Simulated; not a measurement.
# ScAl: scans of the energy surface

This session takes ScAl and sets out to break the symmetry and see whether a relaxation comes back and disturb the structure and relax it again.

Method: DFT PBEsol, scalar-relativistic, plane waves, PAW.

2 further runs of the same task are left out: 2 set aside as unsound or not needed.

### 1 The system as given

It takes space group Pm-3m (No. 221, cubic). Conventional cell: a = 3.344 Å, b = 3.344 Å, c = 3.344 Å, α = 90.00°, β = 90.00°, γ = 90.00°. Around Sc (site symmetry m-3m) lie 8 Al at 2.90 Å. Around Al (site symmetry m-3m) lie 8 Sc at 2.90 Å.

Structure file:

```
Sc Al
1.0
     3.34440    0.00000    0.00000
     0.00000    3.34440    0.00000
     0.00000    0.00000    6.68881
Sc Al
2 2
Direct
  0.50000 0.50000 0.25000
  0.50000 0.50000 0.75000
  0.00000 0.00000 0.50000
  0.00000 0.00000 0.00000
```

It goes back to an entry of the Materials Project, which need not be the stable form.

It is built from the cell relaxed beforehand with the same method (18.70 Å³/atom).

### 2 Zero of energy

The cell is repeated 2 times, 4 atoms in all. Reference values: F = -5273.7107 eV; pressure 0.02 GPa; largest force 0.000 eV/Å; gap on the mesh none (metal). It was computed beforehand with the settings of the runs below.

### 3 Breaking the symmetry

All atoms moved at random, sigma 0.05 Å a component. Displacements in the unstrained cell, with the mean shift removed:

```
atom  ux (Å)  uy (Å)  uz (Å)
 Sc1   0.066   0.035  -0.009
 Sc2   0.015  -0.031   0.030
 Al3  -0.020  -0.079   0.061
 Al4  -0.060   0.075  -0.082
```

### 4 Single point of the disturbed structure

File input.yaml:

```yaml
crystal:
  lattice:
    - [3.3444038937, 0.0, 0.0]
    - [0.0, 3.3444038937, 0.0]
    - [0.0, 0.0, 6.6888077874]
  atoms:
    - { symbol: Sc, position: [0.5195860337, 0.5103961241, 0.2486157615] }
    - { symbol: Sc, position: [0.5044300102, 0.4906578916, 0.7544975241] }
    - { symbol: Al, position: [-0.0059281791, -0.0235877669, 0.5091339583] }
    - { symbol: Al, position: [-0.0180878648, 0.0225337511, -0.012247244] }
basis:
  ecutwfc: 420
kpoints:
  mp_grid: { grid: [10, 10, 6] }
hamiltonian:
  xc: pbesol
scf:
  occupations: { method: gaussian, width: 0.15 }
output:
  forces: true
  stress: true
  eigenvalues: true
```

Launch:

```
> dft run input.yaml --threads 2 --pin off --max-ram 5120MiB --backend cpu --events-out ev --progress --plain --runs-dir out
```

The program printed, cut to the lines that bear on the results:

```text
Warning: RAYON_NUM_THREADS=2 ignored (pool sized by the plan → 2); use --threads N
[...]
Pseudopotentials: kind: paw
Pseudopotential: Sc, paw, valence charge 11, recommended cutoff 420 eV (normal), Sc.paw
Pseudopotential: Al, paw, valence charge 3, recommended cutoff 420 eV (normal), Al.paw
Functional definition: PBEsol
[...]
Crystal: 4 atoms, lattice volume = 74.815 Å³
Basis set: ecut = 420 eV, 1447 PW (Γ), exchange–correlation on 48×48×90 points (8 copies of the dense FFT grid, shifted against one another)
Bands: 18, of which v1, the nominal top of the filled ones, is band 14 counted from 1 (13 counted from 0)
Symmetry: 1 space group operations
Space group: P1 (ITA 1), of the structure as read, at distance tolerance 4.2e-5 Å
k-points: 304 of 600 (time reversal used)
[...]
SCF iter   1: F=—  HF=-5273.596221 eV  |F-HF|=—  |Δ(HF+E_count)|=         —  Δρ=2.87e-3  dr2=1.33e-2  ethr=1.77e-3  ⟨swp⟩=5.1  Hψ=26182  notcnv=0
[...]
SCF iter   6: F=-5273.592872 eV  HF=-5273.592872 eV  |F-HF|=4.54e-9  |Δ(HF+E_count)|=   5.67e-8  Δρ=3.76e-6  dr2=7.93e-9  ethr=3.57e-10  ⟨swp⟩=5.1  Hψ=21745  notcnv=0
[...]
SCF converged after 6 iterations
Free energy (F): -5273.592872 eV
[...]
E sigma→0 (E₀):  -5273.584462 eV
Entropy (-TS):   -0.016819 eV (-4.205 meV/atom)
Fermi energy:    9.790111 eV
[...]
--- Forces (eV/Å), atoms counted from 1 ---
  atom   1  Sc    -0.49304697    -0.17733718     0.08218370
  atom   2  Sc    -0.33758162     0.22756085    -0.36872154
  atom   3  Al     0.27830126     0.45661489    -0.26415004
  atom   4  Al     0.55232713    -0.50684070     0.55068402
[...]
--- Stress (GPa, compression-positive) ---
        0.630250      -0.017861       0.226988
       -0.017861       0.564089      -0.341631
        0.226988      -0.341631       0.689985
  P = ⅓ Tr σ = 0.6281 GPa (6.281 kbar)
--- Band table (eV; the first three rows and the last of 304) ---
  k-point 0: bands = ["-39.4469", "-39.2564", "-18.2658", "-18.1144", "-18.1136", "-18.0108", "-17.9441", "-17.9418", "1.2512", "4.1173", "5.1957", "9.0668", "9.0780", "10.0347", "10.5924", "10.5987", "12.5351", "12.5599"]
[...]
```

Run time: 4.6 s. Hardware: 2 threads of AMD EPYC 9R45 (Zen 5), shared host; peak memory 0.73 GiB.

### 5 Relaxation of the disturbed structure

input.yaml, as its differences from that of step 4:

```diff
@@ -22 +22,6 @@
   eigenvalues: true
+relax:
+  adjacent_minimum: "off"
+  f_tol: 0.01
+  max_steps: 80
+  cell: { stress_tol: 0.1 }
```

Launch:

```
> dft run input.yaml --threads 2 --pin off --max-ram 5120MiB --backend cpu --events-out ev --progress --plain --runs-dir out
```

The program printed:

```text
Warning: RAYON_NUM_THREADS=2 ignored (pool sized by the plan → 2); use --threads N
Engine: dft, x86_64-unknown-linux-gnu
[... 4 set-up lines as earlier in the session ...]
  exchange = pbesol_x
  correlation = pbesol_c
Crystal: 4 atoms, lattice volume = 74.815 Å³
Basis set: ecut = 420 eV, 1447 PW (Γ), exchange–correlation on 48×48×90 points (8 copies of the dense FFT grid, shifted against one another)
Bands: 18, of which v1, the nominal top of the filled ones, is band 14 counted from 1 (13 counted from 0)
[... 2 set-up lines as earlier in the session ...]
k-points: 304 of 600 (time reversal used)
Non-local potential: Sc, projectors of the file, l = 0: 3, l = 1: 2, l = 2: 3, l = 3: 1
Non-local potential: Al, projectors of the file, l = 0: 2, l = 1: 2, l = 2: 1
PAW form: soft (Blöchl's): semilocal exchange-correlation on the pseudo side does not see the compensation charge
PAW frozen core: Sc, regenerated for the run's functional, and the local potential with it (the file was generated under x = pbe(κ = 0.804, μ = 0.2195149727645171), c = pbe(β = 0.06672455060314922))
PAW frozen core: Al, regenerated for the run's functional, and the local potential with it (the file was generated under x = pbe(κ = 0.804, μ = 0.2195149727645171), c = pbe(β = 0.06672455060314922))
PAW one-centre angular grid: Sc, 590 points (default); XC on 64 Gauss nodes
PAW one-centre angular grid: Al, 110 points (default); XC on 64 Gauss nodes
Initial density: superposition of atomic densities (neutral atoms: chi_scale 0, normalization atom), corrected by the library's trained network
Initial wavefunctions: pseudopotential atomic-orbital guess
Functional: x = pbesol(κ = 0.804, μ = 0.12345679012345678), c = pbesol(β = 0.046)
SCF iter   1: F=—  HF=-5273.596221 eV  |F-HF|=—  |Δ(HF+E_count)|=         —  Δρ=2.87e-3  dr2=1.33e-2  ethr=1.77e-3  ⟨swp⟩=5.1  Hψ=26182  notcnv=0
preconditioner: auto → Kerker (q_TF=auto, 2.316 Å⁻¹)  [metal: Δε(μ)=0.003 eV  Ē_g=4.102 eV  σ=0.150 eV  W_gap=0.01  n_scr=16 (ndim 8)  ℏωp=14.9 eV  f_vac=0.000  D(μ)=1.50/eV (n_scr^D=8)]
SCF iter   2: F=—  HF=-5273.594102 eV  |F-HF|=—  |Δ(HF+E_count)|=   2.12e-3  Δρ=1.69e-3  dr2=4.25e-3  ethr=4.74e-5  ⟨swp⟩=1.0  Hψ=7904  notcnv=0
SCF iter   3: F=—  HF=-5273.592942 eV  |F-HF|=—  |Δ(HF+E_count)|=   1.16e-3  Δρ=3.08e-4  dr2=1.03e-4  ethr=1.52e-5  ⟨swp⟩=2.0  Hψ=7243  notcnv=0
SCF iter   4: F=—  HF=-5273.592899 eV  |F-HF|=—  |Δ(HF+E_count)|=   4.29e-5  Δρ=5.76e-5  dr2=2.67e-6  ethr=3.69e-7  ⟨swp⟩=2.0  Hψ=7336  notcnv=0
SCF iter   5: F=—  HF=-5273.592872 eV  |F-HF|=—  |Δ(HF+E_count)|=   2.77e-5  Δρ=1.57e-5  dr2=2.04e-7  ethr=9.54e-9  ⟨swp⟩=2.0  Hψ=7332  notcnv=0
SCF iter   6: F=-5273.592872 eV  HF=-5273.592872 eV  |F-HF|=4.53e-9  |Δ(HF+E_count)|=   5.67e-8  Δρ=3.76e-6  dr2=7.93e-9  ethr=3.57e-10  ⟨swp⟩=5.1  Hψ=21748  notcnv=0
SCF 1 converged in 6 iterations: F = -5273.592872 eV  dr2 = 7.93e-9
relax step   1: F+E_penalty+E_count = -5273.59287156 eV  Δ(F+E_penalty+E_count) = +0.000e0 eV  max|allowed force component| = 5.523e-1 eV/Å  Δτ_max = 0.0000 Å  P = +0.628 GPa  Ω = 74.815 Å³  (6 SCF iters, dr2 threshold 1.00e-7 eV, accepted)
Crystal: 4 atoms, lattice volume = 73.953 Å³
Initial density: handed on by an earlier stage of this run
Initial wavefunctions: those handed on with the density
SCF iter   1: F=—  HF=-5273.764392 eV  |F-HF|=—  |Δ(HF+E_count)|=         —  Δρ=1.79e-2  dr2=1.21e0  ethr=3.10e-3  ⟨swp⟩=8.0  Hψ=29260  notcnv=0
preconditioner: auto → Kerker (q_TF=auto, 2.321 Å⁻¹)  [metal: Δε(μ)=0.024 eV  Ē_g=4.148 eV  σ=0.150 eV  W_gap=0.09  n_scr=16 (ndim 8)  ℏωp=15.0 eV  f_vac=0.000  D(μ)=1.32/eV (n_scr^D=2)]
SCF iter   2: F=—  HF=-5273.677839 eV  |F-HF|=—  |Δ(HF+E_count)|=   8.66e-2  Δρ=7.90e-3  dr2=2.47e-1  ethr=3.10e-3  ⟨swp⟩=1.2  Hψ=7969  notcnv=0
SCF iter   3: F=—  HF=-5273.651525 eV  |F-HF|=—  |Δ(HF+E_count)|=   2.63e-2  Δρ=1.66e-3  dr2=4.50e-3  ethr=8.83e-4  ⟨swp⟩=1.8  Hψ=6040  notcnv=0
SCF iter   4: F=—  HF=-5273.650848 eV  |F-HF|=—  |Δ(HF+E_count)|=   6.77e-4  Δρ=4.11e-4  dr2=2.52e-4  ethr=1.61e-5  ⟨swp⟩=2.0  Hψ=7039  notcnv=0
SCF iter   5: F=—  HF=-5273.650814 eV  |F-HF|=—  |Δ(HF+E_count)|=   3.35e-5  Δρ=9.45e-5  dr2=1.33e-5  ethr=9.00e-7  ⟨swp⟩=2.9  Hψ=9326  notcnv=0
SCF iter   6: F=—  HF=-5273.650812 eV  |F-HF|=—  |Δ(HF+E_count)|=   2.16e-6  Δρ=2.44e-5  dr2=8.52e-7  ethr=4.74e-8  ⟨swp⟩=2.3  Hψ=6754  notcnv=0
SCF iter   7: F=-5273.650812 eV  HF=-5273.650812 eV  |F-HF|=1.17e-8  |Δ(HF+E_count)|=   1.75e-7  Δρ=4.26e-6  dr2=1.90e-8  ethr=1.43e-9  ⟨swp⟩=5.7  Hψ=23072  notcnv=0
SCF 2 converged in 7 iterations: F = -5273.650812 eV  dr2 = 1.90e-8
relax step   2: F+E_penalty+E_count = -5273.65081169 eV  Δ(F+E_penalty+E_count) = -5.794e-2 eV  max|allowed force component| = 4.760e-1 eV/Å  Δτ_max = 0.1949 Å  P = +1.282 GPa  Ω = 73.953 Å³  energy of the carried Pulay correction = +1.828e-4 eV  (7 SCF iters, dr2 threshold 4.00e-7 eV, accepted)
Crystal: 4 atoms, lattice volume = 74.880 Å³
Basis set: ecut = 420 eV, 1455 PW (Γ), exchange–correlation on 48×48×90 points (8 copies of the dense FFT grid, shifted against one another)
iter 1 solved again at ethr=6.86e-4 eV; its pass at ethr=3.10e-3 eV (dr2=1.92e-1 eV) is discarded
SCF iter   1: F=—  HF=-5273.728384 eV  |F-HF|=—  |Δ(HF+E_count)|=         —  Δρ=6.91e-3  dr2=1.81e-1  ethr=6.86e-4  ⟨swp⟩=1.0  Hψ=35349  notcnv=0
preconditioner: auto → Kerker (q_TF=auto, 2.316 Å⁻¹)  [metal: Δε(μ)=0.049 eV  Ē_g=4.123 eV  σ=0.150 eV  W_gap=0.18  n_scr=16 (ndim 8)  ℏωp=14.9 eV  f_vac=0.000  D(μ)=1.47/eV (n_scr^D=8)]
SCF iter   2: F=—  HF=-5273.715292 eV  |F-HF|=—  |Δ(HF+E_count)|=   1.31e-2  Δρ=3.14e-3  dr2=3.86e-2  ethr=6.48e-4  ⟨swp⟩=1.0  Hψ=5480  notcnv=0
SCF iter   3: F=—  HF=-5273.710754 eV  |F-HF|=—  |Δ(HF+E_count)|=   4.54e-3  Δρ=6.46e-4  dr2=9.72e-4  ethr=1.38e-4  ⟨swp⟩=1.6  Hψ=5857  notcnv=0
SCF iter   4: F=—  HF=-5273.710578 eV  |F-HF|=—  |Δ(HF+E_count)|=   1.76e-4  Δρ=9.40e-5  dr2=1.40e-5  ethr=3.47e-6  ⟨swp⟩=2.0  Hψ=7102  notcnv=0
SCF iter   5: F=—  HF=-5273.710584 eV  |F-HF|=—  |Δ(HF+E_count)|=   5.39e-6  Δρ=3.27e-5  dr2=1.16e-6  ethr=5.01e-8  ⟨swp⟩=2.2  Hψ=7725  notcnv=0
SCF iter   6: F=-5273.710583 eV  HF=-5273.710583 eV  |F-HF|=4.73e-8  |Δ(HF+E_count)|=   2.62e-7  Δρ=8.40e-6  dr2=7.35e-8  ethr=1.43e-9  ⟨swp⟩=6.3  Hψ=23957  notcnv=0
SCF 3 converged in 6 iterations: F = -5273.710583 eV  dr2 = 7.35e-8
relax step   3: F+E_penalty+E_count = -5273.71058324 eV  Δ(F+E_penalty+E_count) = -5.977e-2 eV  max|allowed force component| = 9.389e-3 eV/Å  Δτ_max = 0.0712 Å  P = -0.050 GPa  Ω = 74.880 Å³  energy of the carried Pulay correction = -1.375e-5 eV  (6 SCF iters, dr2 threshold 4.00e-7 eV, accepted)
Crystal: 4 atoms, lattice volume = 74.839 Å³
iter 1 solved again at ethr=2.17e-7 eV; its pass at ethr=3.10e-3 eV (dr2=6.09e-5 eV) is discarded
SCF iter   1: F=—  HF=-5273.710672 eV  |F-HF|=—  |Δ(HF+E_count)|=         —  Δρ=1.99e-4  dr2=7.17e-5  ethr=2.17e-7  ⟨swp⟩=2.1  Hψ=33772  notcnv=0
preconditioner: auto → Kerker (q_TF=auto, 2.316 Å⁻¹)  [metal: Δε(μ)=0.038 eV  Ē_g=4.130 eV  σ=0.150 eV  W_gap=0.14  n_scr=16 (ndim 8)  ℏωp=14.9 eV  f_vac=0.000  D(μ)=1.52/eV (n_scr^D=8)]
SCF iter   2: F=—  HF=-5273.710668 eV  |F-HF|=—  |Δ(HF+E_count)|=   4.58e-6  Δρ=1.15e-4  dr2=2.46e-5  ethr=2.17e-7  ⟨swp⟩=1.0  Hψ=5472  notcnv=0
SCF iter   3: F=—  HF=-5273.710661 eV  |F-HF|=—  |Δ(HF+E_count)|=   6.96e-6  Δρ=1.76e-5  dr2=6.90e-7  ethr=8.79e-8  ⟨swp⟩=2.1  Hψ=6697  notcnv=0
iter 4 did not close the SCF: its close was put off for the readings that it lacked (scf_convergence_deferred on its scf_iter line)
SCF iter   4: F=-5273.710660 eV  HF=-5273.710660 eV  |F-HF|=1.05e-8  |Δ(HF+E_count)|=   2.50e-7  Δρ=4.52e-6  dr2=1.87e-8  ethr=2.46e-9  ⟨swp⟩=2.0  Hψ=6923  notcnv=0
iter 5 did not close the SCF: its close was put off for the readings that it lacked (scf_convergence_deferred on its scf_iter line)
SCF iter   5: F=-5273.710660 eV  HF=-5273.710660 eV  |F-HF|=4.07e-10  |Δ(HF+E_count)|=   1.24e-9  Δρ=9.91e-7  dr2=7.11e-10  ethr=6.69e-11  ⟨swp⟩=2.1  Hψ=7139  notcnv=0
SCF iter   6: F=-5273.710660 eV  HF=-5273.710660 eV  |F-HF|=2.46e-11  |Δ(HF+E_count)|=  1.45e-10  Δρ=2.05e-7  dr2=3.76e-11  ethr=2.54e-12  ⟨swp⟩=1.0  Hψ=16132  notcnv=0
the search or the solves at the SCF's close seem to have found levels that the self-consistency loop had missed (the run counts 2). By its estimate they hold under 1e-12 electrons; where the run keeps them, the occupations were computed again with them
SCF 4 converged in 6 iterations: F = -5273.710660 eV  dr2 = 3.76e-11
relax step   4: F+E_penalty+E_count = -5273.71066041 eV  Δ(F+E_penalty+E_count) = -7.716e-5 eV  max|allowed force component| = 1.162e-3 eV/Å  Δτ_max = 0.0009 Å  P = -0.006 GPa  Ω = 74.839 Å³  energy of the carried Pulay correction = -5.069e-6 eV  (6 SCF iters, dr2 threshold 3.03e-8 eV, accepted)
Initial wavefunctions: pseudopotential atomic-orbital guess (no wavefunctions were taken with the density)
iter 1 solved again at ethr=7.28e-9 eV; its pass at ethr=3.10e-3 eV (dr2=2.04e-6 eV) is discarded
SCF iter   1: F=—  HF=-5273.710660 eV  |F-HF|=—  |Δ(HF+E_count)|=         —  Δρ=4.58e-6  dr2=2.38e-9  ethr=7.28e-9  ⟨swp⟩=3.3  Hψ=42577  notcnv=0
preconditioner: auto → Kerker (q_TF=auto, 2.316 Å⁻¹)  [metal: Δε(μ)=0.039 eV  Ē_g=4.130 eV  σ=0.150 eV  W_gap=0.14  n_scr=16 (ndim 8)  ℏωp=14.9 eV  f_vac=0.000  D(μ)=1.52/eV (n_scr^D=8)]
SCF iter   2: F=—  HF=-5273.710665 eV  |F-HF|=—  |Δ(HF+E_count)|=   5.04e-6  Δρ=2.29e-6  dr2=3.09e-10  ethr=8.52e-12  ⟨swp⟩=2.6  Hψ=10363  notcnv=0
iter 3 did not close the SCF: its close was put off for the readings that it lacked (scf_convergence_deferred on its scf_iter line)
SCF iter   3: F=-5273.710665 eV  HF=-5273.710665 eV  |F-HF|=8.38e-10  |Δ(HF+E_count)|=   1.37e-9  Δρ=1.40e-6  dr2=1.40e-10  ethr=1.10e-12  ⟨swp⟩=1.0  Hψ=5472  notcnv=0
iter 4 did not close the SCF: its close was put off for the readings that it lacked (scf_convergence_deferred on its scf_iter line)
SCF iter   4: F=-5273.710665 eV  HF=-5273.710665 eV  |F-HF|=2.73e-12  |Δ(HF+E_count)|=  8.02e-10  Δρ=7.74e-8  dr2=5.78e-12  ethr=1.00e-12  ⟨swp⟩=1.0  Hψ=5479  notcnv=0
iter 5 did not close the SCF: its close was put off for the readings that it lacked (scf_convergence_deferred on its scf_iter line)
SCF iter   5: F=-5273.710665 eV  HF=-5273.710665 eV  |F-HF|=9.09e-13  |Δ(HF+E_count)|=  9.09e-13  Δρ=3.23e-8  dr2=1.26e-12  ethr=1.00e-12  ⟨swp⟩=1.0  Hψ=5472  notcnv=0
iter 6 did not close the SCF: its close was put off for the readings that it lacked (scf_convergence_deferred on its scf_iter line)
SCF iter   6: F=-5273.710665 eV  HF=-5273.710665 eV  |F-HF|=0.00e0  |Δ(HF+E_count)|=  1.82e-12  Δρ=1.52e-8  dr2=2.28e-13  ethr=1.00e-12  ⟨swp⟩=1.0  Hψ=5472  notcnv=0
SCF iter   7: F=-5273.710665 eV  HF=-5273.710665 eV  |F-HF|=0.00e0  |Δ(HF+E_count)|=    0.00e0  Δρ=6.52e-9  dr2=4.25e-14  ethr=1.00e-12  ⟨swp⟩=1.0  Hψ=12173  notcnv=0
SCF 5 converged in 7 iterations: F = -5273.710665 eV  dr2 = 4.25e-14
relax step   5: F+E_penalty+E_count = -5273.71066519 eV  Δ(F+E_penalty+E_count) = -4.785e-6 eV  max|allowed force component| = 1.158e-3 eV/Å  Δτ_max = 0.0000 Å  P = -0.005 GPa  Ω = 74.839 Å³  stress off target by 1.60e-2 GPa  SCF on the basis re-selected at this cell (its energy is not comparable with the rows above)  (7 SCF iters)
basis re-selected at this cell: Δ(F+E_penalty+E_count) = -4.785e-6 eV, ΔP = +0.001 GPa vs the last step (what re-selecting the basis moved, of the pressure what is left beyond the Pulay correction that the steps carried, after the strain that the cell walked since its last selection, with what the two solves' SCF thresholds leave and, on support functions, any second-order correction that the steps lacked; it is no measure of the basis error at this ecutwfc). This SCF's stress stands 1.60e-2 GPa from its target on what of the cell is left free (relax.cell.stress_tol is 1.00e-1 GPa) and its largest allowed force component is 1.16e-3 eV/Å (relax.f_tol is 1.00e-2 eV/Å): within both
SCF converged after 7 iterations
Free energy (F): -5273.710665 eV
Harris-Foulkes:  -5273.710665 eV  (|F-HF|=0.00e0)
Internal energy: -5273.693563 eV  (E = F + TS)
E sigma→0 (E₀):  -5273.702114 eV
Entropy (-TS):   -0.017102 eV (-4.275 meV/atom)
Fermi energy:    9.801128 eV
--- Per-component energies (eV) ---
  E_band       = -294.622182
  E_kinetic    = 570.620124
  E_local      = -1817.311461  (includes V_loc(G=0)·N_el)
  E_nonlocal   = 189.851383
  E_hartree    = 659.855561
  E_xc         = -286.833271
  E_vxc        = -317.212515  (∫ρ·V_xc dr)
  E_paw        = -2774.368851  (= ΣΔE_a)
  E_vpaw       = -240.280848  (= ΣTr[D̂ρ^β])
  E_aug_tail   = 0.000017  (compensation charges beyond the density's cutoff)
  E_ewald      = -1815.803393
  E_core_change = 0.296328  (= ΣΔE_core)
  E_smearing   = -0.017102  (= −TS)
  E_closure    = 0.000000  (closes the sum)
  Σ components = -5273.710665   (vs F -5273.710665, Δ=0.00e0)
--- Forces (eV/Å), atoms counted from 1 ---
  atom   1  Sc     0.00037715     0.00008004    -0.00115840
  atom   2  Sc    -0.00010333    -0.00008021     0.00113693
  atom   3  Al     0.00005702    -0.00032179     0.00030619
  atom   4  Al    -0.00033084     0.00032196    -0.00028472
  max |Σ_I F_I| component: 8.17e-10 eV/Å
--- Stress (GPa, compression-positive) ---
       -0.008667      -0.005573       0.001774
       -0.005573      -0.011702      -0.001840
        0.001774      -0.001840       0.004316
  P = ⅓ Tr σ = -0.0054 GPa (-0.054 kbar)
--- Band table (eV; the first three rows and the last of 304) ---
  k-point 0: bands = ["-39.3663", "-39.3497", "-18.2406", "-18.0434", "-18.0416", "-18.0414", "-18.0238", "-18.0237", "1.2583", "4.0986", "5.1888", "9.0853", "9.0886", "10.0524", "10.5959", "10.5971", "12.5736", "12.5742"]
  k-point 1: bands = ["-39.3652", "-39.3509", "-18.2276", "-18.0568", "-18.0404", "-18.0403", "-18.0250", "-18.0249", "1.3594", "3.5498", "5.8341", "8.9870", "9.1402", "9.9692", "10.6713", "10.6725", "12.2413", "12.2421"]
  k-point 2: bands = ["-39.3621", "-39.3539", "-18.1920", "-18.0934", "-18.0371", "-18.0370", "-18.0283", "-18.0281", "1.6585", "2.7896", "6.8596", "8.6054", "9.2883", "9.7607", "10.8936", "10.8948", "11.7172", "11.7183"]
  k-point 303: bands = ["-39.3257", "-39.3256", "-18.1977", "-18.1977", "-18.1976", "-18.1975", "-18.0970", "-18.0968", "5.7813", "5.7818", "7.5401", "7.5406", "7.5406", "7.5411", "10.2162", "10.2167", "11.9807", "11.9811"]
--- Relaxed structure (4 steps of the walk, 4 accepted, 1 SCFs on fresh bases) ---
  F+E_penalty+E_count = -5273.71066519 eV   max|allowed force component| = 1.158e-3 eV/Å   (the final SCF, on the basis selected at the relaxed cell)
  cell:  # Å, volume = 74.8386 Å³
    - [3.34332632544811, 9.740044768851543e-5, -3.066003262849267e-5]
    - [9.740044768851543e-5, 3.343625191905178, 3.182646256343454e-5]
    - [-6.132006525698534e-5, 6.365292512686908e-5, 6.694671327943991]
  atoms:
    - { symbol: Sc, position: [0.49998310549534786, 0.4999956732406207, 0.2500173124707477] }
    - { symbol: Sc, position: [0.5000090575894828, 0.5000043340220033, 0.7499829928912485] }
    - { symbol: Al, position: [-5.669932009966236e-6, 1.5909858857110024e-5, 0.49999225880244674] }
    - { symbol: Al, position: [1.350684717906859e-5, -1.5917221481072703e-5, 7.435735556598753e-6] }
```

It took 29 s on 2 threads of AMD EPYC 9R45 (Zen 5), shared host; peak memory 0.8 GiB.

Step by step:

| step | energy from step 1 (eV/cell) | largest force component (eV/Å) | pressure (GPa) | volume (Å³) |
| --- | --- | --- | --- | --- |
| 1 | 0.0000 | 0.5523 | 0.63 | 74.81 |
| 2 | -0.0579 | 0.4760 | 1.28 | 73.95 |
| 3 | -0.1177 | 0.0094 | -0.05 | 74.88 |
| 4 | -0.1178 | 0.0012 | -0.01 | 74.84 |
| 5 | -0.1178 | 0.0012 | -0.01 | 74.84 |

Step 1 is the start. Step 5 repeats the geometry before it on a plane-wave basis chosen anew for that cell, so its energy need not be comparable with the rows above.

|  | before | after | change |
| --- | --- | --- | --- |
| a (Å) | 3.344 | 3.343 | 0.0 % |
| b (Å) | 3.344 | 3.344 | 0.0 % |
| c (Å) | 6.689 | 6.695 | +0.1 % |
| volume (Å³/atom) | 18.70 | 18.71 | 0.0 % |
| shortest distance (Å) | 2.727 | 2.896 | +6.2 % |
| space group (0.01 Å) | P1 | Pm-3m | changed |

### 6 The reference cell

The reference gives a free energy of -2636.8557 eV, pressure 0.02 GPa, largest force 0.000 eV/Å and gap on the mesh none (metal). It was computed beforehand with the settings of the runs below.

### 7 Breaking the symmetry

All atoms moved at random, sigma 0.02 Å a component. Displacements in the unstrained cell, with the mean shift removed:

```
atom  ux (Å)  uy (Å)  uz (Å)
 Sc1   0.013  -0.016  -0.003
 Al2  -0.013   0.016   0.003
```

(Continued in part 2 of 2.)
